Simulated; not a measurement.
# SiO2: substituted relatives, part 2 of 3

Aim: put other elements on the sites of SiO2 (O → S, Si → Pb), relax each crystal within the symmetry of the start, and see how size, gap and stability follow.

DFT LDA, scalar-relativistic, plane waves, PAW.

### Step 5. Rough relaxation on the coarse mesh (PbS2)

input.yaml: that of step 4 with these lines changed.

```diff
@@ -21,3 +21,3 @@
 kpoints:
-  mp_grid: { grid: [3, 3, 2] }
+  mp_grid: { grid: [6, 6, 2] }
 hamiltonian:
@@ -30 +30,6 @@
   eigenvalues: true
+relax:
+  adjacent_minimum: "off"
+  f_tol: 0.05
+  max_steps: 60
+  cell: { stress_tol: 0.5 }
```

Launch:

```sh
> dft run input.yaml --threads 2 --pin off --max-ram 5120MiB --backend cpu --events-out ev --progress --plain --runs-dir out
```

Log:

```text
Warning: RAYON_NUM_THREADS=2 ignored (pool sized by the plan → 2); use --threads N
Engine: dft, x86_64-unknown-linux-gnu
[... 4 set-up lines as earlier in the session ...]
  exchange = slater_x
  correlation = pw_c
Crystal: 12 atoms, lattice volume = 385.854 Å³
Basis set: ecut = 420 eV, 7549 PW (Γ)
Bands: 64, of which v1, the nominal top of the filled ones, is band 52 counted from 1 (51 counted from 0)
Symmetry: 12 space group operations
Space group: P6322 (ITA 182), of the structure as read, at distance tolerance 7.3e-5 Å
k-points: 14 of 72
Non-local potential: Pb, projectors of the file, l = 0: 2, l = 1: 2, l = 2: 2, l = 3: 2
Non-local potential: S, projectors of the file, l = 0: 2, l = 1: 2, l = 2: 2
PAW form: soft (Blöchl's): semilocal exchange-correlation on the pseudo side does not see the compensation charge
PAW frozen core: Pb, regenerated for the run's functional, and the local potential with it (the file was generated under x = pbe(κ = 0.804, μ = 0.2195149727645171), c = pbe(β = 0.06672455060314922))
PAW frozen core: S, regenerated for the run's functional, and the local potential with it (the file was generated under x = pbe(κ = 0.804, μ = 0.2195149727645171), c = pbe(β = 0.06672455060314922))
PAW one-centre angular grid: Pb, 590 points (default); XC on 64 Gauss nodes
PAW one-centre angular grid: S, 110 points (default); XC on 64 Gauss nodes
Initial density: superposition of atomic densities (neutral atoms: chi_scale 0, normalization atom), corrected by the library's trained network
Initial wavefunctions: pseudopotential atomic-orbital guess
Functional: x = slater, c = lda
SCF iter   1: F=—  HF=-53331.416478 eV  |F-HF|=—  |Δ(HF+E_count)|=         —  Δρ=5.60e-3  dr2=8.75e-2  ethr=1.77e-3  ⟨swp⟩=14.4  Hψ=6811  notcnv=0  defer=15
preconditioner: auto → Resta (q_TF=auto, 2.193 Å⁻¹)  ε∞=2.5  [insulator: Δε(μ)=1.271 eV  Ē_g=15.604 eV  σ=0.100 eV  W_gap=1.00  n_scr=66 (ndim 8)  ℏωp=19.3 eV  f_vac=0.321  D(μ)=0.00/eV (n_scr^D=0)  ε∞_Penn≈2.5]
SCF iter   2: F=—  HF=-53331.386815 eV  |F-HF|=—  |Δ(HF+E_count)|=   2.97e-2  Δρ=2.72e-3  dr2=1.93e-2  ethr=8.41e-5  ⟨swp⟩=2.4  Hψ=1843  notcnv=0  defer=44
SCF iter   3: F=—  HF=-53331.381616 eV  |F-HF|=—  |Δ(HF+E_count)|=   5.20e-3  Δρ=3.60e-4  dr2=3.90e-4  ethr=1.86e-5  ⟨swp⟩=2.4  Hψ=1502  notcnv=0  defer=44
SCF iter   4: F=—  HF=-53331.381600 eV  |F-HF|=—  |Δ(HF+E_count)|=   1.64e-5  Δρ=1.16e-4  dr2=4.77e-5  ethr=3.75e-7  ⟨swp⟩=3.4  Hψ=1914  notcnv=0  defer=44
SCF iter   5: F=—  HF=-53331.381374 eV  |F-HF|=—  |Δ(HF+E_count)|=   2.25e-4  Δρ=2.67e-5  dr2=4.90e-6  ethr=4.58e-8  ⟨swp⟩=2.9  Hψ=1651  notcnv=0  defer=44
SCF iter   6: F=—  HF=-53331.381379 eV  |F-HF|=—  |Δ(HF+E_count)|=   4.67e-6  Δρ=7.60e-6  dr2=4.53e-7  ethr=4.71e-9  ⟨swp⟩=3.0  Hψ=1738  notcnv=0  defer=44
SCF iter   7: F=-53331.381380 eV  HF=-53331.381380 eV  |F-HF|=2.98e-8  |Δ(HF+E_count)|=   5.93e-7  Δρ=2.76e-6  dr2=6.21e-8  ethr=9.62e-11  ⟨swp⟩=21.2  Hψ=6701  notcnv=0
SCF 1 converged in 7 iterations: F = -53331.381380 eV  dr2 = 6.21e-8
relax step   1: F+E_penalty+E_count = -53331.38137968 eV  Δ(F+E_penalty+E_count) = +0.000e0 eV  max|allowed force component| = 6.609e0 eV/Å  Δτ_max = 0.0000 Å  P = +50.113 GPa  Ω = 385.854 Å³  (7 SCF iters, dr2 threshold 1.00e-7 eV, accepted)
Crystal: 12 atoms, lattice volume = 442.874 Å³
Basis set: ecut = 420 eV, 8655 PW (Γ)
Initial density: handed on by an earlier stage of this run
Initial wavefunctions: those handed on with the density
iter 1 solved again at ethr=1.04e-3 eV; its pass at ethr=3.10e-3 eV (dr2=1.08e0 eV) is discarded
SCF iter   1: F=—  HF=-53348.860636 eV  |F-HF|=—  |Δ(HF+E_count)|=         —  Δρ=1.27e-2  dr2=1.11e0  ethr=1.04e-3  ⟨swp⟩=3.9  Hψ=6433  notcnv=0  defer=1
preconditioner: auto → Resta (q_TF=auto, 2.143 Å⁻¹)  ε∞=2.5  [insulator: Δε(μ)=0.910 eV  Ē_g=14.661 eV  σ=0.100 eV  W_gap=1.00  n_scr=66 (ndim 8)  ℏωp=18.0 eV  f_vac=0.353  D(μ)=0.00/eV (n_scr^D=0)  ε∞_Penn≈2.5  vacuum switching on, ρ_ref=1.6e-2 e/Å³]
SCF iter   2: F=—  HF=-53348.484371 eV  |F-HF|=—  |Δ(HF+E_count)|=   3.76e-1  Δρ=4.60e-3  dr2=1.16e-1  ethr=1.04e-3  ⟨swp⟩=3.6  Hψ=1568  notcnv=0
SCF iter   3: F=—  HF=-53348.453750 eV  |F-HF|=—  |Δ(HF+E_count)|=   3.06e-2  Δρ=1.32e-3  dr2=6.89e-3  ethr=1.12e-4  ⟨swp⟩=2.3  Hψ=1362  notcnv=0  defer=2
SCF iter   4: F=—  HF=-53348.453673 eV  |F-HF|=—  |Δ(HF+E_count)|=   7.64e-5  Δρ=3.76e-4  dr2=1.27e-3  ethr=6.62e-6  ⟨swp⟩=3.1  Hψ=1709  notcnv=0
SCF iter   5: F=—  HF=-53348.453466 eV  |F-HF|=—  |Δ(HF+E_count)|=   2.07e-4  Δρ=1.01e-4  dr2=6.02e-5  ethr=1.22e-6  ⟨swp⟩=2.2  Hψ=1316  notcnv=0
SCF iter   6: F=—  HF=-53348.453230 eV  |F-HF|=—  |Δ(HF+E_count)|=   2.36e-4  Δρ=2.53e-5  dr2=2.87e-6  ethr=5.79e-8  ⟨swp⟩=2.6  Hψ=1573  notcnv=0  defer=1
SCF iter   7: F=-53348.453231 eV  HF=-53348.453231 eV  |F-HF|=1.82e-8  |Δ(HF+E_count)|=   2.97e-7  Δρ=3.83e-6  dr2=6.68e-8  ethr=1.15e-9  ⟨swp⟩=16.6  Hψ=5659  notcnv=0
SCF 2 converged in 7 iterations: F = -53348.453231 eV  dr2 = 6.68e-8
relax step   2: F+E_penalty+E_count = -53348.45323063 eV  Δ(F+E_penalty+E_count) = -1.707e1 eV  max|allowed force component| = 4.294e0 eV/Å  Δτ_max = 0.1323 Å  P = +23.544 GPa  Ω = 442.874 Å³  energy of the carried Pulay correction = -5.099e-3 eV  (7 SCF iters, dr2 threshold 1.20e-6 eV, accepted)
Crystal: 12 atoms, lattice volume = 477.396 Å³
Basis set: ecut = 420 eV, 9351 PW (Γ)
iter 1 solved again at ethr=5.70e-4 eV; its pass at ethr=3.10e-3 eV (dr2=5.93e-1 eV) is discarded
SCF iter   1: F=—  HF=-53356.771961 eV  |F-HF|=—  |Δ(HF+E_count)|=         —  Δρ=9.52e-3  dr2=6.08e-1  ethr=5.70e-4  ⟨swp⟩=3.2  Hψ=5790  notcnv=0
preconditioner: auto → Resta (q_TF=auto, 2.116 Å⁻¹)  ε∞=2.5  [insulator: Δε(μ)=0.499 eV  Ē_g=13.927 eV  σ=0.100 eV  W_gap=1.00  n_scr=72 (ndim 8)  ℏωp=17.3 eV  f_vac=0.332  D(μ)=0.00/eV (n_scr^D=0)  ε∞_Penn≈2.5]
SCF iter   2: F=—  HF=-53356.575635 eV  |F-HF|=—  |Δ(HF+E_count)|=   1.96e-1  Δρ=4.01e-3  dr2=7.63e-2  ethr=5.70e-4  ⟨swp⟩=3.3  Hψ=1401  notcnv=0
SCF iter   3: F=—  HF=-53356.556281 eV  |F-HF|=—  |Δ(HF+E_count)|=   1.94e-2  Δρ=1.15e-3  dr2=7.37e-3  ethr=7.33e-5  ⟨swp⟩=2.1  Hψ=1288  notcnv=0
SCF iter   4: F=—  HF=-53356.555641 eV  |F-HF|=—  |Δ(HF+E_count)|=   6.39e-4  Δρ=3.71e-4  dr2=1.28e-3  ethr=7.08e-6  ⟨swp⟩=2.4  Hψ=1286  notcnv=0
SCF iter   5: F=—  HF=-53356.555689 eV  |F-HF|=—  |Δ(HF+E_count)|=   4.71e-5  Δρ=1.02e-4  dr2=1.38e-4  ethr=1.23e-6  ⟨swp⟩=2.0  Hψ=1259  notcnv=0
SCF iter   6: F=—  HF=-53356.555573 eV  |F-HF|=—  |Δ(HF+E_count)|=   1.16e-4  Δρ=3.80e-5  dr2=1.74e-5  ethr=1.33e-7  ⟨swp⟩=2.0  Hψ=1188  notcnv=0
SCF iter   7: F=-53356.555598 eV  HF=-53356.555596 eV  |F-HF|=2.41e-6  |Δ(HF+E_count)|=   2.26e-5  Δρ=8.54e-6  dr2=6.82e-7  ethr=1.15e-9  ⟨swp⟩=12.3  Hψ=5693  notcnv=0
SCF 3 converged in 7 iterations: F = -53356.555598 eV  dr2 = 6.82e-7
relax step   3: F+E_penalty+E_count = -53356.55559796 eV  Δ(F+E_penalty+E_count) = -8.102e0 eV  max|allowed force component| = 2.636e0 eV/Å  Δτ_max = 0.1946 Å  P = +10.796 GPa  Ω = 477.396 Å³  energy of the carried Pulay correction = -7.861e-3 eV  (7 SCF iters, dr2 threshold 1.20e-6 eV, accepted)
[... from here on, the SCF cycles and remarks between the steps are left out ...]
relax step   4: F+E_penalty+E_count = -53360.06840862 eV  Δ(F+E_penalty+E_count) = -3.513e0 eV  max|allowed force component| = 1.182e0 eV/Å  Δτ_max = 0.1947 Å  P = +3.603 GPa  Ω = 498.261 Å³  energy of the carried Pulay correction = -9.428e-3 eV  (6 SCF iters, dr2 threshold 1.20e-6 eV, accepted)
relax step   5: F+E_penalty+E_count = -53361.18809160 eV  Δ(F+E_penalty+E_count) = -1.120e0 eV  max|allowed force component| = 3.402e-1 eV/Å  Δτ_max = 0.1948 Å  P = +0.020 GPa  Ω = 497.841 Å³  energy of the carried Pulay correction = -9.397e-3 eV  (7 SCF iters, dr2 threshold 1.20e-6 eV, accepted)
relax step   6: F+E_penalty+E_count = -53361.26232555 eV  Δ(F+E_penalty+E_count) = -7.423e-2 eV  max|allowed force component| = 3.216e-1 eV/Å  Δτ_max = 0.0127 Å  P = +0.004 GPa  Ω = 495.763 Å³  energy of the carried Pulay correction = -9.244e-3 eV  (4 SCF iters, dr2 threshold 1.20e-6 eV, accepted)
relax step   7: F+E_penalty+E_count = -53361.93543271 eV  Δ(F+E_penalty+E_count) = -6.731e-1 eV  max|allowed force component| = 2.388e-1 eV/Å  Δτ_max = 0.1772 Å  P = -0.299 GPa  Ω = 468.719 Å³  energy of the carried Pulay correction = -7.188e-3 eV  (6 SCF iters, dr2 threshold 1.20e-6 eV, accepted)
relax step   8: F+E_penalty+E_count = -53362.01188960 eV  Δ(F+E_penalty+E_count) = -7.646e-2 eV  max|allowed force component| = 2.621e-1 eV/Å  Δτ_max = 0.0287 Å  P = -0.194 GPa  Ω = 466.759 Å³  energy of the carried Pulay correction = -7.034e-3 eV  (5 SCF iters, dr2 threshold 1.20e-6 eV, accepted)
relax step   9: F+E_penalty+E_count = -53362.08610182 eV  Δ(F+E_penalty+E_count) = -7.421e-2 eV  max|allowed force component| = 2.272e-1 eV/Å  Δτ_max = 0.0309 Å  P = -0.190 GPa  Ω = 463.359 Å³  energy of the carried Pulay correction = -6.765e-3 eV  (5 SCF iters, dr2 threshold 1.20e-6 eV, accepted)
relax step  10: F+E_penalty+E_count = -53362.11982355 eV  Δ(F+E_penalty+E_count) = -3.372e-2 eV  max|allowed force component| = 2.114e-1 eV/Å  Δτ_max = 0.0171 Å  P = -0.137 GPa  Ω = 461.047 Å³  energy of the carried Pulay correction = -6.581e-3 eV  (5 SCF iters, dr2 threshold 1.20e-6 eV, accepted)
relax step  11: F+E_penalty+E_count = -53362.21267040 eV  Δ(F+E_penalty+E_count) = -9.285e-2 eV  max|allowed force component| = 1.399e-1 eV/Å  Δτ_max = 0.0672 Å  P = -0.052 GPa  Ω = 455.307 Å³  energy of the carried Pulay correction = -6.120e-3 eV  (5 SCF iters, dr2 threshold 1.20e-6 eV, accepted)
relax step  12: F+E_penalty+E_count = -53362.25631248 eV  Δ(F+E_penalty+E_count) = -4.364e-2 eV  max|allowed force component| = 9.107e-2 eV/Å  Δτ_max = 0.1195 Å  P = +0.639 GPa  Ω = 445.245 Å³  energy of the carried Pulay correction = -5.296e-3 eV  (6 SCF iters, dr2 threshold 1.20e-6 eV, accepted)
relax step  13: F+E_penalty+E_count = -53362.22287688 eV  Δ(F+E_penalty+E_count) = +3.344e-2 eV  max|allowed force component| = 3.540e-1 eV/Å  Δτ_max = 0.0354 Å  P = -0.641 GPa  Ω = 463.697 Å³  energy of the carried Pulay correction = -6.792e-3 eV  (5 SCF iters, dr2 threshold 1.20e-6 eV, rejected (line search))
relax step  14: F+E_penalty+E_count = -53362.27818237 eV  Δ(F+E_penalty+E_count) = -2.187e-2 eV  max|allowed force component| = 4.758e-2 eV/Å  Δτ_max = 0.0096 Å  P = +0.137 GPa  Ω = 450.111 Å³  energy of the carried Pulay correction = -5.697e-3 eV  (7 SCF iters, accepted)
relax step  15: F+E_penalty+E_count = -53362.32779973 eV  Δ(F+E_penalty+E_count) = -4.962e-2 eV  max|allowed force component| = 5.213e-2 eV/Å  Δτ_max = 0.0000 Å  P = +0.302 GPa  Ω = 450.111 Å³  stress off target by 3.66e-1 GPa  SCF on the basis re-selected at this cell (its energy is not comparable with the rows above)  (5 SCF iters)
relax step  16: F+E_penalty+E_count = -53362.32575033 eV  Δ(F+E_penalty+E_count) = +2.049e-3 eV  max|allowed force component| = 1.229e-1 eV/Å  Δτ_max = 0.0122 Å  P = +0.383 GPa  Ω = 450.111 Å³  (5 SCF iters, dr2 threshold 1.70e-7 eV, rejected (line search))
relax step  17: F+E_penalty+E_count = -53362.32819639 eV  Δ(F+E_penalty+E_count) = -3.967e-4 eV  max|allowed force component| = 2.130e-2 eV/Å  Δτ_max = 0.0052 Å  P = +0.335 GPa  Ω = 450.111 Å³  (5 SCF iters, accepted)
relax step  18: F+E_penalty+E_count = -53362.33831848 eV  Δ(F+E_penalty+E_count) = -1.012e-2 eV  max|allowed force component| = 6.673e-4 eV/Å  Δτ_max = 0.0151 Å  P = +0.093 GPa  Ω = 454.567 Å³  energy of the carried Pulay correction = -2.600e-4 eV  (5 SCF iters, dr2 threshold 7.98e-7 eV, accepted)
iter 1 solved again at ethr=5.11e-7 eV; its pass at ethr=3.10e-3 eV (dr2=5.32e-4 eV) is discarded
SCF iter   1: F=—  HF=-53362.338679 eV  |F-HF|=—  |Δ(HF+E_count)|=         —  Δρ=1.30e-5  dr2=1.15e-7  ethr=5.11e-7  ⟨swp⟩=3.1  Hψ=6525  notcnv=0
eigensolver tolerance schedule: the retry pair's looser diagonalisation over-reported the residual by 4633.10 of it (diagonalisation noise at 3.24 of the residual, at the tolerance the schedule requests for it); recorded, not acted on — ethr = c·dr2/N_el stays at c = 1.0e-1
preconditioner: auto → LDOS  [metal: Δε(μ)=0.101 eV  Ē_g=12.702 eV  σ=0.100 eV  W_gap=0.50  n_scr=68 (ndim 8)  ℏωp=17.8 eV  f_vac=0.281  D(μ)=4.23/eV (n_scr^D=22)  β→1.0]
SCF iter   2: F=—  HF=-53362.338572 eV  |F-HF|=—  |Δ(HF+E_count)|=   1.07e-4  Δρ=2.88e-6  dr2=3.85e-8  ethr=1.10e-10  ⟨swp⟩=4.2  Hψ=2546  notcnv=0
SCF iter   3: F=-53362.338571 eV  HF=-53362.338571 eV  |F-HF|=1.21e-9  |Δ(HF+E_count)|=   1.42e-8  Δρ=8.37e-7  dr2=3.12e-9  ethr=1.15e-11  ⟨swp⟩=7.5  Hψ=4603  notcnv=0
SCF 19 converged in 3 iterations: F = -53362.338571 eV  dr2 = 3.12e-9
relax step  19: F+E_penalty+E_count = -53362.33857149 eV  Δ(F+E_penalty+E_count) = -2.530e-4 eV  max|allowed force component| = 6.625e-4 eV/Å  Δτ_max = 0.0000 Å  P = +0.092 GPa  Ω = 454.567 Å³  stress off target by 2.10e-1 GPa  SCF on the basis re-selected at this cell (its energy is not comparable with the rows above)  (3 SCF iters)
basis re-selected at this cell: Δ(F+E_penalty+E_count) = -2.530e-4 eV, ΔP = -0.000 GPa vs the last step (what re-selecting the basis moved, of the pressure what is left beyond the Pulay correction that the steps carried, after the strain that the cell walked since its last selection, with what the two solves' SCF thresholds leave and, on support functions, any second-order correction that the steps lacked; it is no measure of the basis error at this ecutwfc). This SCF's stress stands 2.10e-1 GPa from its target on what of the cell is left free (relax.cell.stress_tol is 5.00e-1 GPa) and its largest allowed force component is 6.62e-4 eV/Å (relax.f_tol is 5.00e-2 eV/Å): within both
SCF converged after 3 iterations
Free energy (F): -53362.338571 eV
Harris-Foulkes:  -53362.338571 eV  (|F-HF|=1.21e-9)
Internal energy: -53362.317404 eV  (E = F + TS)
E sigma→0 (E₀):  -53362.327988 eV
Entropy (-TS):   -0.021167 eV (-1.764 meV/atom)
Fermi energy:    2.234204 eV
--- Per-component energies (eV) ---
  E_band       = -791.505346
  E_kinetic    = 2007.302008
  E_local      = -9589.523836  (includes V_loc(G=0)·N_el)
  E_nonlocal   = 1660.538868
  E_hartree    = 3880.207093
  E_xc         = -1635.194246
  E_vxc        = -1221.695730  (∫ρ·V_xc dr)
  E_paw        = -44971.713347  (= ΣΔE_a)
  E_vpaw       = -1408.544964  (= ΣTr[D̂ρ^β])
  E_aug_tail   = 0.000201  (compensation charges beyond the density's cutoff)
  E_ewald      = -4714.848872
  E_core_change = 0.914726  (= ΣΔE_core)
  E_smearing   = -0.021167  (= −TS)
  E_closure    = -0.000000  (closes the sum)
  Σ components = -53362.338571   (vs F -53362.338571, Δ=0.00e0)
--- Forces (eV/Å), atoms counted from 1 ---
  atom   1  Pb    -0.00000000    -0.00000000    -0.00038773
  atom   2  Pb     0.00000000    -0.00000000     0.00038773
  atom   3  Pb    -0.00000000     0.00000000     0.00038773
  atom   4  Pb     0.00000000     0.00000000    -0.00038773
  atom   5  S     -0.00033124     0.00057372    -0.00000000
  atom   6  S      0.00033124     0.00057372     0.00000000
  atom   7  S     -0.00066248     0.00000000     0.00000000
  atom   8  S     -0.00033124    -0.00057372     0.00000000
  atom   9  S      0.00033124    -0.00057372    -0.00000000
  atom  10  S     -0.00000000    -0.00000000    -0.00000000
  atom  11  S      0.00000000     0.00000000     0.00000000
  atom  12  S      0.00066248    -0.00000000    -0.00000000
  max |Σ_I F_I| component: 6.72e-17 eV/Å
--- Stress (GPa, compression-positive) ---
        0.033653      -0.000000       0.000000
       -0.000000       0.033653      -0.000000
        0.000000      -0.000000       0.209543
  P = ⅓ Tr σ = 0.0923 GPa (0.923 kbar)
--- Band table (eV; the first three rows and the last of 14) ---
  k-point 0: bands = ["-14.7160", "-14.6898", "-14.6482", "-14.6482", "-14.6480", "-14.6480", "-14.6350", "-14.6024", "-14.5188", "-14.5188", "-14.5185", "-14.5185", "-14.4761", "-14.4761", "-14.4743", "-14.4743", "-14.4261", "-14.4261", "-14.4240", "-14.4240", "-12.1517", "-12.0945", "-9.4426", "-9.2858", "-9.2858", "-9.2857", "-9.2857", "-9.2464", "-6.6775", "-6.6253", "-5.7536", "-5.1537", "-2.6233", "-2.6233", "-2.5927", "-2.5927", "-2.0678", "-1.0439", "-0.6682", "-0.1694", "0.1000", "0.6223", "0.6223", "0.7837", "0.7837", "1.4827", "1.4827", "1.4860", "1.4860", "1.9236", "2.3870", "2.3870", "2.4966", "2.4966", "2.9486", "4.6807", "5.4377", "5.5548", "5.5548", "6.0015", "6.0015", "6.2596", "6.4622", "6.6535"]
  k-point 1: bands = ["-14.7053", "-14.7053", "-14.6486", "-14.6486", "-14.6477", "-14.6477", "-14.6163", "-14.6163", "-14.5189", "-14.5189", "-14.5185", "-14.5185", "-14.4762", "-14.4762", "-14.4741", "-14.4741", "-14.4258", "-14.4258", "-14.4243", "-14.4243", "-12.1236", "-12.1236", "-9.3468", "-9.3468", "-9.2864", "-9.2864", "-9.2851", "-9.2851", "-6.6574", "-6.6574", "-5.4649", "-5.4649", "-2.6201", "-2.6201", "-2.5962", "-2.5962", "-1.5663", "-1.5663", "-0.6018", "-0.6018", "0.6414", "0.6414", "0.7951", "0.7951", "1.1059", "1.1059", "1.2678", "1.2678", "1.7006", "1.7006", "2.3265", "2.3265", "2.5279", "2.5279", "3.7659", "3.7659", "5.6364", "5.6364", "5.9329", "5.9329", "6.2122", "6.2122", "6.4799", "6.4799"]
  k-point 2: bands = ["-14.7152", "-14.6930", "-14.6587", "-14.6527", "-14.6441", "-14.6377", "-14.6285", "-14.5995", "-14.5249", "-14.5242", "-14.5187", "-14.5183", "-14.4757", "-14.4741", "-14.4732", "-14.4714", "-14.4295", "-14.4274", "-14.4266", "-14.4246", "-12.0522", "-11.9996", "-9.6999", "-9.5678", "-9.5250", "-9.3686", "-9.2064", "-9.0281", "-6.6243", "-6.4045", "-5.5353", "-5.2080", "-2.4506", "-2.4191", "-2.3955", "-2.2856", "-2.1791", "-0.7792", "-0.6853", "-0.5215", "-0.3121", "0.5500", "0.6008", "0.7258", "0.8281", "0.9125", "1.3361", "1.4217", "1.5669", "1.6609", "2.1098", "2.3084", "2.6306", "2.9431", "3.2378", "4.2989", "5.4037", "5.5204", "5.6736", "5.9281", "6.2152", "6.2157", "6.4328", "6.6716"]
  k-point 13: bands = ["-14.7023", "-14.7023", "-14.6775", "-14.6775", "-14.6286", "-14.6286", "-14.5752", "-14.5752", "-14.5638", "-14.5638", "-14.5193", "-14.5193", "-14.4721", "-14.4721", "-14.4518", "-14.4518", "-14.4501", "-14.4501", "-14.4285", "-14.4285", "-11.5117", "-11.5117", "-10.2958", "-10.2958", "-10.0536", "-10.0536", "-8.9638", "-8.9638", "-5.9592", "-5.9592", "-4.8049", "-4.8049", "-3.0287", "-3.0287", "-1.5774", "-1.5774", "-1.1188", "-1.1188", "-0.5687", "-0.5687", "-0.1587", "-0.1587", "0.4209", "0.4209", "0.9470", "0.9470", "0.9738", "0.9738", "1.5287", "1.5287", "1.6558", "1.6558", "2.6915", "2.6915", "3.4244", "3.4244", "4.5450", "4.5450", "5.7112", "5.7112", "6.8421", "6.8421", "7.1144", "7.1144"]
--- Relaxed structure (17 steps of the walk, 15 accepted, 2 SCFs on fresh bases) ---
  F+E_penalty+E_count = -53362.33857149 eV   max|allowed force component| = 6.625e-4 eV/Å   (the final SCF, on the basis selected at the relaxed cell)
  cell:  # Å, volume = 454.5666 Å³
    - [6.301637486354726, -2.844163894955239e-11, -5.752939967816363e-33]
    - [-3.150818743152732, 5.457378148637727, 1.1180492220326112e-33]
    - [-9.795980050149316e-33, -3.4574047235821117e-33, 13.217828032017412]
  atoms:
    - { symbol: Pb, position: [0.6666666666666666, 0.33333333333333326, 0.9359893310674715] }
    - { symbol: Pb, position: [0.6666666666666666, 0.33333333333333326, 0.5640106689325286] }
    - { symbol: Pb, position: [0.33333333333333326, 0.6666666666666665, 0.06401066893252876] }
    - { symbol: Pb, position: [0.33333333333333326, 0.6666666666666665, 0.4359893310674713] }
    - { symbol: S, position: [-2.7755575615628914e-17, 0.23143621229287856, 2.6546634460537393e-20] }
    - { symbol: S, position: [0.23143621229287853, 0.23143621229287845, 0.49999999999999994] }
    - { symbol: S, position: [0.7685637877071219, 6.867395581540101e-18, 0.49999999999999994] }
    - { symbol: S, position: [0.7685637877071215, 0.7685637877071212, 2.654663446053652e-20] }
    - { symbol: S, position: [9.356388417733446e-34, 0.7685637877071213, 0.49999999999999994] }
    - { symbol: S, position: [0.6666666666666666, 0.33333333333333326, 0.75] }
    - { symbol: S, position: [0.33333333333333326, 0.6666666666666665, 0.24999999999999997] }
    - { symbol: S, position: [0.23143621229287864, -1.2009651263345787e-17, 2.6546634460535834e-20] }
```

It took 2.6 min on 2 threads of Intel Xeon 6975P-C (Granite Rapids), shared host; peak memory 0.87 GiB.

Step by step:

```
step  energy from step 1 (eV/cell)  largest force component (eV/Å)  pressure (GPa)  volume (Å³)
   1                        0.0000                          6.6089           50.11       385.85
   2                      -17.0719                          4.2936           23.54       442.87
   3                      -25.1742                          2.6356           10.80       477.40
   4                      -28.6870                          1.1820            3.60       498.26
   5                      -29.8067                          0.3402            0.02       497.84
   6                      -29.8809                          0.3216            0.00       495.76
   7                      -30.5541                          0.2388           -0.30       468.72
   8                      -30.6305                          0.2621           -0.19       466.76
   9                      -30.7047                          0.2272           -0.19       463.36
  10                      -30.7384                          0.2114           -0.14       461.05
  11                      -30.8313                          0.1399           -0.05       455.31
  12                      -30.8749                          0.0911            0.64       445.25
  13                      -30.8415                          0.3540           -0.64       463.70
  14                      -30.8968                          0.0476            0.14       450.11
  15                      -30.9464                          0.0521            0.30       450.11
  16                      -30.9444                          0.1229            0.38       450.11
  17                      -30.9468                          0.0213            0.34       450.11
  18                      -30.9569                          0.0007            0.09       454.57
  19                      -30.9572                          0.0007            0.09       454.57
```

Step 1 is the start. Steps 15, 19 each repeat the geometry before them on a plane-wave basis chosen anew, so the energy can jump there without any move. Steps 13, 16 were tried and not accepted.

|  | before | after | change |
| --- | --- | --- | --- |
| a (Å) | 6.396 | 6.302 | -1.5 % |
| b (Å) | 6.396 | 6.302 | -1.5 % |
| c (Å) | 10.891 | 13.218 | +21.4 % |
| volume (Å³/atom) | 32.15 | 37.88 | +17.8 % |
| shortest distance (Å) | 2.037 | 2.458 | +20.7 % |
| space group (0.01 Å) | P6_322 | P6_322 | same |

The run keeps the 12 symmetry operations of the start, so it could not have lowered the symmetry.

(Continued in part 3 of 3.)
